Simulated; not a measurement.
# C₅H₈O₂: single points with varied inputs, part 2 of 2

Gaussian basis; the settings change from run to run. The steps go on from the part before.

### Step 6. BLYP/aug-cc-pVDZ

Options: multiplicity 3, a grid of angular degree 11, D4 dispersion.

The input, in.yaml:

```yaml
crystal:
  periodic: [false, false, false]
  atoms:
    - {symbol: C, position_ang: [0.566664, -1.719071, 0.035233]}
    - {symbol: C, position_ang: [0.895292, -0.250937, -0.110959]}
    - {symbol: C, position_ang: [-0.075638, 0.520918, -1.009932]}
    - {symbol: C, position_ang: [-1.098807, 1.046173, -0.018764]}
    - {symbol: C, position_ang: [-0.333375, 1.112618, 1.284819]}
    - {symbol: O, position_ang: [-0.631970, 1.683238, 2.288885]}
    - {symbol: O, position_ang: [0.803188, 0.393084, 1.170490]}
    - {symbol: H, position_ang: [1.201915, -2.179037, 0.793530]}
    - {symbol: H, position_ang: [0.728676, -2.236718, -0.913075]}
    - {symbol: H, position_ang: [-0.476150, -1.861542, 0.330731]}
    - {symbol: H, position_ang: [1.930876, -0.130238, -0.435364]}
    - {symbol: H, position_ang: [0.442098, 1.350274, -1.495988]}
    - {symbol: H, position_ang: [-0.499101, -0.114197, -1.788339]}
    - {symbol: H, position_ang: [-1.514193, 2.023773, -0.257373]}
    - {symbol: H, position_ang: [-1.939474, 0.361672, 0.126106]}
basis:
  gaussian: {orbitals: aug-cc-pVDZ, final_grid: {core_spheres: 5, valence_spheres: 4, degree: 11}}
magnetization: {spin_polarized: true, initial_magnetization: 2}
hamiltonian: {xc: {name: BLYP}, dispersion: d4}
output: {forces: true}
```

The run is started by

```sh
dft run in.yaml --threads 4 --pin off --events-out ev --progress --plain --max-ram 11315MiB
```

Standard output, cut to the lines that bear on the results:

```text
Functional definition: BLYP
  name "BLYP"
  cite "Becke, Phys. Rev. A 38, 3098 (1988) doi:10.1103/PhysRevA.38.3098"
  cite "Lee, Yang & Parr, Phys. Rev. B 37, 785 (1988) doi:10.1103/PhysRevB.37.785"
[...]
2004 factors; their error is unknown
[...]
mean field -9402.44235678 eV, -345.5333834075 hartree, gradient 2.1e-5 eV, S^2 2.003554; 8 other end points of the search recorded, 0 dependent functions left out
[...]
reference -9402.44286249 eV, -345.5334019917 hartree; 28, 26 occupied and 205, 207 virtual orbitals, 2004 factors
Total energy: -9403.18669698 eV, -345.5607374053 hartree
Atom 0 at     0.566664    -1.719071     0.035233 Å, force     0.003655    -0.036728    -0.027935 eV/Å
Atom 1 at     0.895292    -0.250937    -0.110959 Å, force    -0.230126    -0.366733    -0.218765 eV/Å
Atom 2 at    -0.075638     0.520918    -1.009932 Å, force     0.514657     0.319751     0.202049 eV/Å
[...]
Atom 5 at    -0.631970     1.683238     2.288885 Å, force    -2.653889     3.902169     7.095683 eV/Å
Atom 6 at     0.803188     0.393084     1.170490 Å, force     2.909684    -1.172305     0.800279 eV/Å
Atom 7 at     1.201915    -2.179037     0.793530 Å, force     0.212018    -0.165327     0.321987 eV/Å
Atom 8 at     0.728676    -2.236718    -0.913075 Å, force     0.078474    -0.309554    -0.439971 eV/Å
Atom 9 at    -0.476150    -1.861542     0.330731 Å, force    -0.435237    -0.042971     0.136014 eV/Å
Atom 10 at     1.930876    -0.130238    -0.435364 Å, force     0.511222     0.117752    -0.062660 eV/Å
Atom 11 at     0.442098     1.350274    -1.495988 Å, force     0.160477     0.328246    -0.332605 eV/Å
Atom 12 at    -0.499101    -0.114197    -1.788339 Å, force    -0.369943    -0.279293    -0.256055 eV/Å
Atom 13 at    -1.514193     2.023773    -0.257373 Å, force    -0.293693     0.553595    -0.359894 eV/Å
Atom 14 at    -1.939474     0.361672     0.126106 Å, force    -1.086911    -0.619780    -0.187329 eV/Å
Dipole moment:     0.137290    -0.143082    -0.538383 e Å
```

Run time: 19 s. Hardware: 4 threads of Arm Neoverse V1, shared host; peak memory 0.67 GiB.

Largest force 8.522 eV/Å, dipole 2.76 D, ⟨S²⟩ 2.004.

### Step 7. rPW86-PBE/pcseg-2

Options: a grid of angular degree 23, rVV10 dispersion.

Changes to in.yaml since step 6:

```diff
@@ -19,5 +19,3 @@
 basis:
-  gaussian: {orbitals: aug-cc-pVDZ, final_grid: {core_spheres: 5, valence_spheres: 4, degree: 11}}
-magnetization: {spin_polarized: true, initial_magnetization: 2}
-hamiltonian: {xc: {name: BLYP}, dispersion: d4}
-output: {forces: true}
+  gaussian: {orbitals: pcseg-2, final_grid: {core_spheres: 8, valence_spheres: 7, degree: 23}}
+hamiltonian: {xc: {name: rPW86-PBE}, dispersion: rvv10}
```

Same command.

Standard output, cut to the lines that bear on the results:

```text
Functional definition: rPW86-PBE+rVV10
  name "rPW86-PBE+rVV10"
  cite "Murray, Lee & Langreth, J. Chem. Theory Comput. 5, 2754 (2009) doi:10.1021/ct900365q"
  cite "Perdew, Burke & Ernzerhof, Phys. Rev. Lett. 77, 3865 (1996) doi:10.1103/PhysRevLett.77.3865"
  cite "Vydrov & Van Voorhis, J. Chem. Phys. 133, 244103 (2010) doi:10.1063/1.3521275"
  cite "Sabatini, Gorni & de Gironcoli, Phys. Rev. B 87, 041108(R) (2013) doi:10.1103/PhysRevB.87.041108"
  parent "pbe"
[...]
1524 factors; their error is unknown
[...]
mean field -9428.28193791 eV, -346.4829704993 hartree, gradient 8.1e-5 eV, S^2 0.000000; 0 other end points of the search recorded, 0 dependent functions left out
reference -9428.28205702 eV, -346.4829748763 hartree; 27, 27 occupied and 295, 295 virtual orbitals, 1524 factors
Total energy: -9428.28205702 eV, -346.4829748763 hartree
```

Run time: 5.5 s. Hardware: 4 threads of Arm Neoverse V1, shared host; peak memory 0.49 GiB.

### Step 8. CAM-B3LYP/6-31G

Options: charge -1, multiplicity 2, restricted open-shell orbitals, atoms shaken by 0.03 Å, D3(BJ) with three-body dispersion.

The input, in.yaml:

```yaml
crystal:
  periodic: [false, false, false]
  atoms:
    - {symbol: C, position_ang: [0.542377, -1.680425, 0.033623]}
    - {symbol: C, position_ang: [0.909248, -0.210021, -0.173419]}
    - {symbol: C, position_ang: [-0.073082, 0.554372, -0.969804]}
    - {symbol: C, position_ang: [-1.123480, 1.043208, 0.001669]}
    - {symbol: C, position_ang: [-0.390131, 1.141291, 1.307638]}
    - {symbol: O, position_ang: [-0.590288, 1.707142, 2.312199]}
    - {symbol: O, position_ang: [0.756533, 0.384332, 1.134838]}
    - {symbol: H, position_ang: [1.232639, -2.145608, 0.797141]}
    - {symbol: H, position_ang: [0.770656, -2.218976, -0.905096]}
    - {symbol: H, position_ang: [-0.517176, -1.887398, 0.306694]}
    - {symbol: H, position_ang: [1.930293, -0.125749, -0.434964]}
    - {symbol: H, position_ang: [0.457604, 1.389922, -1.469181]}
    - {symbol: H, position_ang: [-0.506119, -0.102255, -1.765406]}
    - {symbol: H, position_ang: [-1.519865, 2.054762, -0.239009]}
    - {symbol: H, position_ang: [-1.951214, 0.381322, 0.084922]}
basis:
  gaussian: {orbitals: 6-31G}
total_charge: -1
magnetization: {spin_polarized: false, initial_magnetization: 1}
hamiltonian: {xc: {name: CAM-B3LYP}, dispersion: d3bjatm}
```

Launched as before.

Standard output, cut to the lines that bear on the results:

```text
Functional definition: CAM-B3LYP
  name "CAM-B3LYP"
  cite "Yanai, Tew & Handy, Chem. Phys. Lett. 393, 51 (2004) doi:10.1016/j.cplett.2004.06.011"
  cite "Iikura, Tsuneda, Yanai & Hirao, J. Chem. Phys. 115, 3540 (2001) doi:10.1063/1.1383587"
  cite "Becke, Phys. Rev. A 38, 3098 (1988) doi:10.1103/PhysRevA.38.3098"
  cite "Lee, Yang & Parr, Phys. Rev. B 37, 785 (1988) doi:10.1103/PhysRevB.37.785"
  cite "Vosko, Wilk & Nusair, Can. J. Phys. 58, 1200 (1980) doi:10.1139/p80-159"
[...]
  # Exact exchange under (alpha + beta erf(omega r))/r, Becke's under what is left of 1/r.
[...]
1042 factors; integrals over basis functions are off by at most 1.8e-4 eV
417 factors; integrals over basis functions are off by at most 5.8e-6 eV
[...]
mean field -9399.12838470 eV, -345.4115971799 hartree, gradient 2.6e-5 eV, S^2 0.750000; 2 other end points of the search recorded, 0 dependent functions left out
reference -9399.12849789 eV, -345.4116013395 hartree; 28, 27 occupied and 51, 52 virtual orbitals, 1042 factors
Total energy: -9399.38189083 eV, -345.4209133580 hartree
```

Wall time 3.4 s (4 threads of Arm Neoverse V1, shared host); peak memory 0.27 GiB.

### Step 9. PBE-QIDH/aug-cc-pVDZ

The input, in.yaml:

```yaml
crystal:
  periodic: [false, false, false]
  atoms:
    - {symbol: C, position_ang: [0.566664, -1.719071, 0.035233]}
    - {symbol: C, position_ang: [0.895292, -0.250937, -0.110959]}
    - {symbol: C, position_ang: [-0.075638, 0.520918, -1.009932]}
    - {symbol: C, position_ang: [-1.098807, 1.046173, -0.018764]}
    - {symbol: C, position_ang: [-0.333375, 1.112618, 1.284819]}
    - {symbol: O, position_ang: [-0.631970, 1.683238, 2.288885]}
    - {symbol: O, position_ang: [0.803188, 0.393084, 1.170490]}
    - {symbol: H, position_ang: [1.201915, -2.179037, 0.793530]}
    - {symbol: H, position_ang: [0.728676, -2.236718, -0.913075]}
    - {symbol: H, position_ang: [-0.476150, -1.861542, 0.330731]}
    - {symbol: H, position_ang: [1.930876, -0.130238, -0.435364]}
    - {symbol: H, position_ang: [0.442098, 1.350274, -1.495988]}
    - {symbol: H, position_ang: [-0.499101, -0.114197, -1.788339]}
    - {symbol: H, position_ang: [-1.514193, 2.023773, -0.257373]}
    - {symbol: H, position_ang: [-1.939474, 0.361672, 0.126106]}
basis:
  gaussian: {orbitals: aug-cc-pVDZ}
hamiltonian: {xc: {name: PBE-QIDH}}
output: {forces: true}
```

The command is unchanged.

Standard output, cut to the lines that bear on the results:

```text
Functional definition: PBE-QIDH
  name "PBE-QIDH"
  cite "Brémond, Sancho-García, Pérez-Jiménez & Adamo, J. Chem. Phys. 141, 031101 (2014) doi:10.1063/1.4890314"
  cite "Perdew, Burke & Ernzerhof, Phys. Rev. Lett. 77, 3865 (1996) doi:10.1103/PhysRevLett.77.3865"
[...]
2301 factors; integrals over basis functions are off by at most 6.5e-4 eV
[...]
mean field -9386.18922089 eV, -344.9360916801 hartree, gradient 4.7e-6 eV, S^2 0.000000; 0 other end points of the search recorded, 0 dependent functions left out
7 core orbitals not correlated: weight in the atoms' cores, before any rotation towards them, 1.000 or more for the frozen orbitals, at most 0.000 for the correlated occupied ones
reference -9386.18924536 eV, -344.9360925795 hartree; 20, 20 occupied and 206, 206 virtual orbitals, 2301 factors
second order -33.82627370 eV of doubles, -0.00000000 eV of singles
[...]
Atom 5 at    -0.631970     1.683238     2.288885 Å, force    -0.170196     0.312736     0.545896 eV/Å
Atom 6 at     0.803188     0.393084     1.170490 Å, force     0.185386    -0.066819     0.074849 eV/Å
Atom 7 at     1.201915    -2.179037     0.793530 Å, force     0.066153    -0.032363     0.074302 eV/Å
Atom 8 at     0.728676    -2.236718    -0.913075 Å, force     0.023622    -0.033189    -0.109162 eV/Å
Atom 9 at    -0.476150    -1.861542     0.330731 Å, force    -0.107687     0.009198     0.029233 eV/Å
Atom 10 at     1.930876    -0.130238    -0.435364 Å, force     0.074396     0.019782    -0.002597 eV/Å
Atom 11 at     0.442098     1.350274    -1.495988 Å, force     0.055448     0.081321    -0.022744 eV/Å
Atom 12 at    -0.499101    -0.114197    -1.788339 Å, force    -0.050947    -0.081529    -0.068054 eV/Å
Atom 13 at    -1.514193     2.023773    -0.257373 Å, force    -0.016370     0.106366    -0.015047 eV/Å
Atom 14 at    -1.939474     0.361672     0.126106 Å, force    -0.053300    -0.075050     0.024834 eV/Å
Dipole moment:     0.003668    -0.411049    -0.911932 e Å
```

It took 26 s on 4 threads of Arm Neoverse V1, shared host; peak memory 1 GiB.

Largest force 0.652 eV/Å, dipole 4.80 D.

### Step 10. All runs side by side

```csv
level,charge,multiplicity,geometry,functions,energy (eV),time
B3LYP/def2-mTZVPP,0,3,shaken,183,-9405.517,15 s
LC-wPBE/ANO-RCC-VTZP,0,1,relaxed,322,-9413.411,14 s
B97M-V/def2-TZVPP,0,3,shaken,329,-9407.147,19 s
RPBE/ANO-RCC-VTZP,0,1,"relaxed, point charge",322,-9419.201,5.6 min
BLYP/aug-cc-pVDZ,0,3,relaxed,233,-9403.187,19 s
rPW86-PBE/pcseg-2,0,1,relaxed,322,-9428.282,5.5 s
CAM-B3LYP/6-31G,-1,2,shaken,79,-9399.382,3.4 s
PBE-QIDH/aug-cc-pVDZ,0,1,relaxed,233,-9397.465,26 s
```

### Step 11. Outcome

What follows sums up all 2 parts.

| quantity | value |
| --- | --- |
| runs | 8 |
| quickest | CAM-B3LYP/6-31G, 3.4 s |
| slowest | RPBE/ANO-RCC-VTZP, 5.6 min |
| spread of total energies, same state and geometry | 30.8 eV |

What this shows: RPBE/ANO-RCC-VTZP took 101 times as long as CAM-B3LYP/6-31G. The jobs differ in tasks and options as well as level. The totals spread over 31 eV; they can't be compared across methods or bases. At the PBE0-D4/def2-TZVP geometry and in the same state, the sound runs without point charges leave forces up to 0.65 eV/Å (PBE-QIDH/aug-cc-pVDZ).
